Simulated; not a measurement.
# C3H11GeN: one molecule under many settings

How do the results and run time of C3H11GeN respond when the settings are drawn wide?

The runs use an electronic-structure code, Gaussian basis; the settings change from run to run.

## Step 1: The relaxed structure

The structure was relaxed beforehand with PBE0-D4 in a triple-zeta def2 set.

SMILES `CC[N](C)[GeH3]`, 16 atoms, charge 0, spin multiplicity 1.

Atoms are counted from 1 here; the program's logs count them from 0.

Bond lengths: C1–C2 1.514 Å, C1–H6 1.092 Å, C1–H7 1.094 Å, C1–H8 1.092 Å, C2–N3 1.449 Å, C2–H9 1.106 Å, C2–H10 1.099 Å, N3–C4 1.446 Å, N3–Ge5 1.846 Å, C4–H11 1.092 Å, C4–H12 1.097 Å, C4–H13 1.103 Å, Ge5–H14 1.551 Å, Ge5–H15 1.536 Å, Ge5–H16 1.535 Å. Angles: C2–C1–H6 110.1°, C2–C1–H7 112.1°, C2–C1–H8 110.8°, H6–C1–H7 107.2°, H6–C1–H8 108.5°, H7–C1–H8 108.1°, C1–C2–N3 113.6°, C1–C2–H9 109.3°, C1–C2–H10 108.9°, N3–C2–H9 111.5°, N3–C2–H10 107.4°, H9–C2–H10 105.8°, C2–N3–C4 111.4°, C2–N3–Ge5 118.6°, C4–N3–Ge5 115.2°, N3–C4–H11 110.7°, N3–C4–H12 109.7°, N3–C4–H13 113.6° and more.

## Step 2: B2PLYP/def2-SVPD

Set apart from the defaults: atoms shaken by 0.08 Å, high accuracy.

in.yaml

```yaml
crystal:
  periodic: [false, false, false]
  atoms:
    - {symbol: C, position_ang: [0.290641, 1.019948, -1.617634]}
    - {symbol: C, position_ang: [0.552839, -0.306919, -0.780040]}
    - {symbol: N, position_ang: [-0.448055, -0.381184, 0.327374]}
    - {symbol: C, position_ang: [-0.421765, -1.691714, 0.500899]}
    - {symbol: Ge, position_ang: [-0.537957, 1.052354, 1.481555]}
    - {symbol: H, position_ang: [1.211288, 1.272445, -2.456988]}
    - {symbol: H, position_ang: [0.964302, 2.024446, -0.916042]}
    - {symbol: H, position_ang: [-0.419191, 1.442847, -1.917774]}
    - {symbol: H, position_ang: [1.684284, -0.397414, -0.684755]}
    - {symbol: H, position_ang: [0.252030, -1.050967, -1.657850]}
    - {symbol: H, position_ang: [-1.183931, -1.979375, 1.406928]}
    - {symbol: H, position_ang: [-0.732508, -2.436545, 0.020835]}
    - {symbol: H, position_ang: [0.515081, -2.191455, 0.990426]}
    - {symbol: H, position_ang: [0.937696, 1.135629, 2.037832]}
    - {symbol: H, position_ang: [-1.462190, 0.305059, 2.589420]}
    - {symbol: H, position_ang: [-0.999388, 2.233722, 0.825027]}
basis:
  gaussian: {orbitals: def2-SVPD}
hamiltonian: {xc: {name: B2PLYP}}
accuracy: high
```

On the command line:

```console
dft run in.yaml --threads 4 --pin off --events-out ev --progress --plain --max-ram 11315MiB
```

Log:

```text
Functional definition: B2PLYP
  name "B2PLYP"
  cite "Grimme, J. Chem. Phys. 124, 034108 (2006) doi:10.1063/1.2148954"
  cite "Becke, Phys. Rev. A 38, 3098 (1988) doi:10.1103/PhysRevA.38.3098"
  cite "Lee, Yang & Parr, Phys. Rev. B 37, 785 (1988) doi:10.1103/PhysRevB.37.785"
  parameter a = 0.53
  parameter c = 0.27
  exchange = (1 - a)*b88_x + a*exact_x
  correlation = (1 - c)*lyp_c + c*(mp2_os + mp2_ss)
4242 factors; integrals over basis functions are off by at most 4.4e-9 eV
mean field evaluation 1: about -61252.2876 eV, gradient 4.9e1 eV
mean field evaluation 2: about -61252.7252 eV, gradient 4.8e1 eV
mean field evaluation 4: about -61258.2571 eV, gradient 6.0e0 eV
mean field evaluation 8: about -61258.3423 eV, gradient 4.8e-1 eV
mean field evaluation 16: about -61258.3428 eV, gradient 2.2e-4 eV
mean field -61258.34283835 eV, -2251.2025769131 hartree, gradient 6.7e-8 eV, S^2 0.000000; 0 other end points of the search recorded, 0 dependent functions left out
13 core orbitals not correlated: weight in the atoms' cores, before any rotation towards them, 1.000 or more for the frozen orbitals, at most 0.000 for the correlated occupied ones
reference -61258.34287362 eV, -2251.2025782096 hartree; 21, 21 occupied and 172, 172 virtual orbitals, 4242 factors
second order -30.08657453 eV of doubles, -0.00000000 eV of singles
Total energy: -61266.46624875 eV, -2251.5011067391 hartree
```

It took 25 s on 4 threads of Arm Neoverse V1, shared host; peak memory 1.5 GiB.

## Step 3: wB97X/cc-pVTZ-DK

Set apart from the defaults: a grid of angular degree 11, relativity set to none.

in.yaml

```yaml
crystal:
  periodic: [false, false, false]
  atoms:
    - {symbol: C, position_ang: [0.483510, 1.137348, -1.568630]}
    - {symbol: C, position_ang: [0.511814, -0.238352, -0.937198]}
    - {symbol: N, position_ang: [-0.423552, -0.393942, 0.158632]}
    - {symbol: C, position_ang: [-0.455095, -1.758554, 0.635647]}
    - {symbol: Ge, position_ang: [-0.466658, 0.900252, 1.474660]}
    - {symbol: H, position_ang: [1.125576, 1.157497, -2.451541]}
    - {symbol: H, position_ang: [0.847719, 1.910858, -0.886765]}
    - {symbol: H, position_ang: [-0.531077, 1.403864, -1.872769]}
    - {symbol: H, position_ang: [1.545560, -0.476860, -0.625135]}
    - {symbol: H, position_ang: [0.250429, -0.984846, -1.699789]}
    - {symbol: H, position_ang: [-1.190545, -1.870850, 1.435002]}
    - {symbol: H, position_ang: [-0.749025, -2.429466, -0.180739]}
    - {symbol: H, position_ang: [0.517178, -2.115884, 1.016040]}
    - {symbol: H, position_ang: [0.928415, 1.151368, 2.103243]}
    - {symbol: H, position_ang: [-1.424808, 0.364394, 2.548993]}
    - {symbol: H, position_ang: [-0.992539, 2.220672, 0.894646]}
basis:
  gaussian: {orbitals: cc-pVTZ-DK, final_grid: {core_spheres: 5, valence_spheres: 4, degree: 11}}
hamiltonian: {xc: {name: wB97X}, pseudopotentials: {relativity: none}}
```

Launched as before.

Log, cut to the lines that bear on the results:

```text
Functional definition: wB97X
  name "wB97X"
  cite "Chai & Head-Gordon, J. Chem. Phys. 128, 084106 (2008) doi:10.1063/1.2834918"
  cite "Becke, J. Chem. Phys. 107, 8554 (1997) doi:10.1063/1.475007"
[...]
  # The coefficients of nought are those of the uniform gas.
[...]
      + exact_x_lr(omega)
[...]
      + integral(e_c_pw_opposite_spin*poly(b97_u_opposite, 1, cos1, cos2, cos3, cos4))
1736 factors; their error is unknown
447 factors; integrals over basis functions are off by at most 6.7e-6 eV
[...]
mean field -60949.69035766 eV, -2239.8598074599 hartree, gradient 8.3e-5 eV, S^2 0.000000; 0 other end points of the search recorded, 0 dependent functions left out
reference -60949.69032806 eV, -2239.8598063725 hartree; 34, 34 occupied and 283, 283 virtual orbitals, 1736 factors
WARN: the results are in doubt because the basis set is contracted for relativity, which is off
Total energy: -60949.69032806 eV, -2239.8598063725 hartree
In doubt: the basis set is contracted for relativity, which is off
```

Wall time 5.5 s (4 threads of Arm Neoverse V1, shared host); peak memory 0.99 GiB.

## Step 4: B97M-V/cc-pVTZ-DK

Set apart from the defaults: charge +1, multiplicity 2, the search for lower states set to off.

in.yaml, as its differences from that of step 3:

```diff
@@ -20,3 +20,7 @@
 basis:
-  gaussian: {orbitals: cc-pVTZ-DK, final_grid: {core_spheres: 5, valence_spheres: 4, degree: 11}}
-hamiltonian: {xc: {name: wB97X}, pseudopotentials: {relativity: none}}
+  gaussian: {orbitals: cc-pVTZ-DK}
+total_charge: 1
+magnetization: {spin_polarized: true, initial_magnetization: 1}
+hamiltonian: {xc: {name: B97M-V}}
+scf: {lower_state_search: off}
+output: {forces: true}
```

Launched as before.

Log, cut to the lines that bear on the results:

```text
Functional definition: B97M-V
  name "B97M-V"
  cite "Mardirossian & Head-Gordon, J. Chem. Phys. 142, 074111 (2015) doi:10.1063/1.4907719"
  cite "Becke, J. Chem. Phys. 107, 8554 (1997) doi:10.1063/1.475007"
  cite "Vydrov & Van Voorhis, J. Chem. Phys. 133, 244103 (2010) doi:10.1063/1.3521275"
  # Of w^i u^j: cxij and so on, Table III.
[...]
  gx(w, u) = cx00 + cx01*u + cx02*u^2 + (cx10 + cx11*u)*w
  gss(w, u) = css00 + css02*u^2 + css10*w + (css32*w^3 + css42*w^4)*u^2
  gos(w, u) = cos00 + cos01*u + cos03*u^3 + cos10*w + cos32*w^3*u^2
[...]
      + integral(e_c_pw_mod_opposite_spin*gos(b97_w_opposite, b97_u_opposite)) + vv10(b, c)
[...]
1706 factors; their error is unknown
[...]
mean field -61874.07479202 eV, -2273.8303088525 hartree, gradient 2.3e-6 eV, S^2 0.755440; 0 other end points of the search recorded, 0 dependent functions left out
[...]
Atom 8 at     1.545560    -0.476860    -0.625135 Å, force    -0.501265    -0.126182     0.317603 eV/Å
Atom 9 at     0.250429    -0.984846    -1.699789 Å, force     0.140063     0.010505     0.321534 eV/Å
Atom 10 at    -1.190545    -1.870850     1.435002 Å, force     0.256936     0.099730    -0.183249 eV/Å
Atom 11 at    -0.749025    -2.429466    -0.180739 Å, force     0.231148     0.202570     0.161288 eV/Å
Atom 12 at     0.517178    -2.115884     1.016040 Å, force    -0.178937     0.454888    -0.273228 eV/Å
Atom 13 at     0.928415     1.151368     2.103243 Å, force    -0.154057    -0.440919    -0.559917 eV/Å
Atom 14 at    -1.424808     0.364394     2.548993 Å, force     0.241203    -0.081361    -0.399577 eV/Å
Atom 15 at    -0.992539     2.220672     0.894646 Å, force     0.133750    -0.437553    -0.059127 eV/Å
Dipole moment:     0.196031    -0.564142    -0.297227 e Å
Checks for a lower state left out: stability, starts, cluster_reference, orbital_swaps, neighbouring_geometries, increment
```

Run time: 24 s. Hardware: 4 threads of Arm Neoverse V1, shared host; peak memory 0.68 GiB.

Largest force 3.214 eV/Å, ⟨S²⟩ 0.755.

## Step 5: PBE-QIDH/def2-mTZVP

This run has charge +1, multiplicity 2, atoms shaken by 0.08 Å, the search for lower states set to off.

in.yaml

```yaml
crystal:
  periodic: [false, false, false]
  atoms:
    - {symbol: C, position_ang: [0.481296, 1.098858, -1.586897]}
    - {symbol: C, position_ang: [0.423947, -0.251482, -0.927389]}
    - {symbol: N, position_ang: [-0.495731, -0.311766, 0.191950]}
    - {symbol: C, position_ang: [-0.522902, -1.757875, 0.657605]}
    - {symbol: Ge, position_ang: [-0.640892, 0.938297, 1.372674]}
    - {symbol: H, position_ang: [1.129289, 1.265027, -2.407388]}
    - {symbol: H, position_ang: [0.897630, 1.847650, -0.804334]}
    - {symbol: H, position_ang: [-0.545374, 1.412373, -1.953155]}
    - {symbol: H, position_ang: [1.396305, -0.375323, -0.630175]}
    - {symbol: H, position_ang: [0.214681, -0.988285, -1.648456]}
    - {symbol: H, position_ang: [-1.240045, -1.855227, 1.469397]}
    - {symbol: H, position_ang: [-0.779906, -2.634322, -0.081806]}
    - {symbol: H, position_ang: [0.766558, -2.243505, 1.030681]}
    - {symbol: H, position_ang: [0.905272, 1.211288, 2.084438]}
    - {symbol: H, position_ang: [-1.541854, 0.400758, 2.665426]}
    - {symbol: H, position_ang: [-0.933638, 2.167220, 0.910245]}
basis:
  gaussian: {orbitals: def2-mTZVP}
total_charge: 1
magnetization: {spin_polarized: true, initial_magnetization: 1}
hamiltonian: {xc: {name: PBE-QIDH}}
scf: {lower_state_search: off}
output: {forces: true}
```

Same command.

Log, cut to the lines that bear on the results:

```text
Functional definition: PBE-QIDH
  name "PBE-QIDH"
  cite "Brémond, Sancho-García, Pérez-Jiménez & Adamo, J. Chem. Phys. 141, 031101 (2014) doi:10.1063/1.4890314"
  cite "Perdew, Burke & Ernzerhof, Phys. Rev. Lett. 77, 3865 (1996) doi:10.1103/PhysRevLett.77.3865"
[...]
1422 factors; integrals over basis functions are off by at most 1.0e-3 eV
[...]
mean field -61255.75382931 eV, -2251.1074325859 hartree, gradient 6.2e-6 eV, S^2 0.777200; 0 other end points of the search recorded, 0 dependent functions left out
13 core orbitals not correlated: weight in the atoms' cores, before any rotation towards them, 1.000 or more for the frozen orbitals, at most 0.000 for the correlated occupied ones
reference -61255.75384360 eV, -2251.1074331109 hartree; 21, 20 occupied and 111, 112 virtual orbitals, 1422 factors
second order -23.96303981 eV of doubles, -0.00000000 eV of singles
[...]
Atom 7 at    -0.545374     1.412373    -1.953155 Å, force     1.287184    -0.124708     0.657164 eV/Å
Atom 8 at     1.396305    -0.375323    -0.630175 Å, force     2.370902    -1.044876     1.543441 eV/Å
Atom 9 at     0.214681    -0.988285    -1.648456 Å, force    -0.578181    -1.215708    -0.537982 eV/Å
Atom 10 at    -1.240045    -1.855227     1.469397 Å, force     0.526740     0.053329     0.193993 eV/Å
Atom 11 at    -0.779906    -2.634322    -0.081806 Å, force     0.422470     2.541318     0.669758 eV/Å
Atom 12 at     0.766558    -2.243505     1.030681 Å, force    -4.003671     2.075252    -0.915331 eV/Å
Atom 13 at     0.905272     1.211288     2.084438 Å, force    -1.609168    -0.745056    -1.113586 eV/Å
Atom 14 at    -1.541854     0.400758     2.665426 Å, force     0.927206     0.507269    -1.851052 eV/Å
Atom 15 at    -0.933638     2.167220     0.910245 Å, force    -1.393760     4.130832    -1.989449 eV/Å
Dipole moment:     0.160430    -0.641336    -0.298234 e Å
Checks for a lower state left out: starts, cluster_reference, orbital_swaps, neighbouring_geometries, increment
```

Run time: 21 s. Hardware: 4 threads of Arm Neoverse V1, shared host; peak memory 0.89 GiB.

Largest force 8.072 eV/Å, ⟨S²⟩ 0.777.

(Continued in part 2 of 2.)
